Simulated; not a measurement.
Geometry optimisation, DFT PBE, scalar-relativistic, plane waves, PAW.

The input (input.yaml):

```yaml
crystal:
  lattice:
    - [5.70948, 0.0, 0.0]
    - [0.0, 5.60276, 0.0]
    - [0.0, 0.0, 17.59274]
  atoms:
    - { symbol: W, position: [0.0, 0.0, 0.05684163] }
    - { symbol: C, position: [0.0, 0.25, 0.15052714] }
    - { symbol: W, position: [0.25, 0.0, 0.1973699] }
    - { symbol: C, position: [0.25, 0.25, 0.29105542] }
    - { symbol: W, position: [0.0, 0.0, 0.33789817] }
    - { symbol: C, position: [0.0, 0.25, 0.43158369] }
    - { symbol: W, position: [0.0, 0.5, 0.05684163] }
    - { symbol: C, position: [0.0, 0.75, 0.15052714] }
    - { symbol: W, position: [0.25, 0.5, 0.1973699] }
    - { symbol: C, position: [0.25, 0.75, 0.29105542] }
    - { symbol: W, position: [0.0, 0.5, 0.33789817] }
    - { symbol: C, position: [0.0, 0.75, 0.43158369] }
    - { symbol: W, position: [0.5, 0.0, 0.05684163] }
    - { symbol: C, position: [0.5, 0.25, 0.15052714] }
    - { symbol: W, position: [0.75, 0.0, 0.1973699] }
    - { symbol: C, position: [0.75, 0.25, 0.29105542] }
    - { symbol: W, position: [0.5, 0.0, 0.33789817] }
    - { symbol: C, position: [0.5, 0.25, 0.43158369] }
    - { symbol: W, position: [0.5, 0.5, 0.05684163] }
    - { symbol: C, position: [0.5, 0.75, 0.15052714] }
    - { symbol: W, position: [0.75, 0.5, 0.1973699] }
    - { symbol: C, position: [0.75, 0.75, 0.29105542] }
    - { symbol: W, position: [0.5, 0.5, 0.33789817] }
    - { symbol: C, position: [0.5, 0.75, 0.43158369] }
    - { symbol: Si, position: [0.25, 0.25, 0.50434097] }
    - { symbol: F, position: [-0.16666667, 0.58333333, 0.44977301] }
    - { symbol: F, position: [0.51418097, 0.33394659, 0.52918077] }
    - { symbol: F, position: [0.04657328, 0.44117729, 0.52918077] }
basis:
  ecutwfc: 420.0
kpoints:
  mp_grid: { grid: [3, 3, 1] }
hamiltonian:
  xc: pbe
  pseudopotentials: { kind: paw, paw: { folder: soft_1 } }
scf:
  occupations: { method: fermi_dirac, width: 0.1 }
  lower_state_search: "off"
relax:
  f_tol: 0.03
  max_steps: 60
  adjacent_minimum: "off"
  constraints: [{ sites: [0, 6, 12, 18] }]
```

Launched with:

```bash
$ dft run input.yaml --threads 4 --pin off --max-ram 10240MiB --backend cpu --events-out ev --progress --plain --runs-dir out
```

Question: Where does it end, and by what steps?

Answer: The run converged. Limits of this set-up: coarse k mesh, thin slab, slab without dipole correction, odd electron count without spin, a typed lattice constant that wasn't relaxed here. After 22 steps the energy has fallen by 13.349 eV; F27 moved furthest, 2.22 Å. Parted: W11–F26 (2.24 → 3.22 Å). Joined: W5–C24 (3.58 → 2.45 Å), W11–C24 (3.58 → 2.45 Å), C12–C24 (2.85 → 1.36 Å).

```csv
step,energy less start (eV),largest force component (eV/Å),accepted
0,0.0000,5.129,yes
1,-3.0202,3.492,yes
2,-5.1163,2.452,yes
3,-6.3774,2.141,yes
4,-7.6304,3.218,yes
5,-8.8708,4.278,yes
6,-10.1782,3.785,yes
7,-10.5534,6.405,yes
8,-11.2257,1.059,yes
9,-11.5824,0.587,yes
10,-11.8939,0.588,yes
11,-12.1515,0.625,yes
12,-12.3981,0.666,yes
13,-12.6241,0.556,yes
14,-12.8297,0.633,yes
15,-13.0047,0.517,yes
16,-13.1534,0.422,yes
17,-13.2691,0.286,yes
18,-13.3360,0.136,yes
19,-13.3458,0.179,yes
20,-13.3487,0.060,yes
21,-13.3488,0.065,yes
22,-13.3490,0.012,yes
```

```xyz
28
Lattice="5.7095 0.0000 0.0000 0.0000 5.6028 0.0000 0.0000 0.0000 17.5927" Properties=species:S:1:pos:R:3
W 0.000 0.000 1.000
C -0.005 1.401 2.619
W 1.425 0.004 3.500
C 1.455 1.401 5.156
W 0.029 0.002 6.108
C 0.385 1.400 7.628
W 0.000 2.801 1.000
C -0.017 4.202 2.620
W 1.425 2.797 3.500
C 1.394 4.202 5.134
W 0.029 2.799 6.108
C 0.307 4.201 7.811
W 2.855 0.000 1.000
C 2.871 1.401 2.623
W 4.279 -0.003 3.550
C 4.297 1.401 5.225
W 2.831 -0.003 6.076
C 2.862 1.401 7.611
W 2.855 2.801 1.000
C 2.853 4.202 2.615
W 4.279 2.805 3.550
C 4.248 4.202 5.257
W 2.831 2.805 6.076
C 1.594 4.201 7.362
Si 1.661 1.400 8.968
F -0.296 4.203 8.989
F 1.695 0.150 9.962
F 1.694 2.650 9.962
```

Whether the end is a true minimum wasn't checked by a vibrational analysis.

Run time: 6.8 min on 4 threads of Arm Neoverse N1 (shared host), peak memory 1.9 GiB.
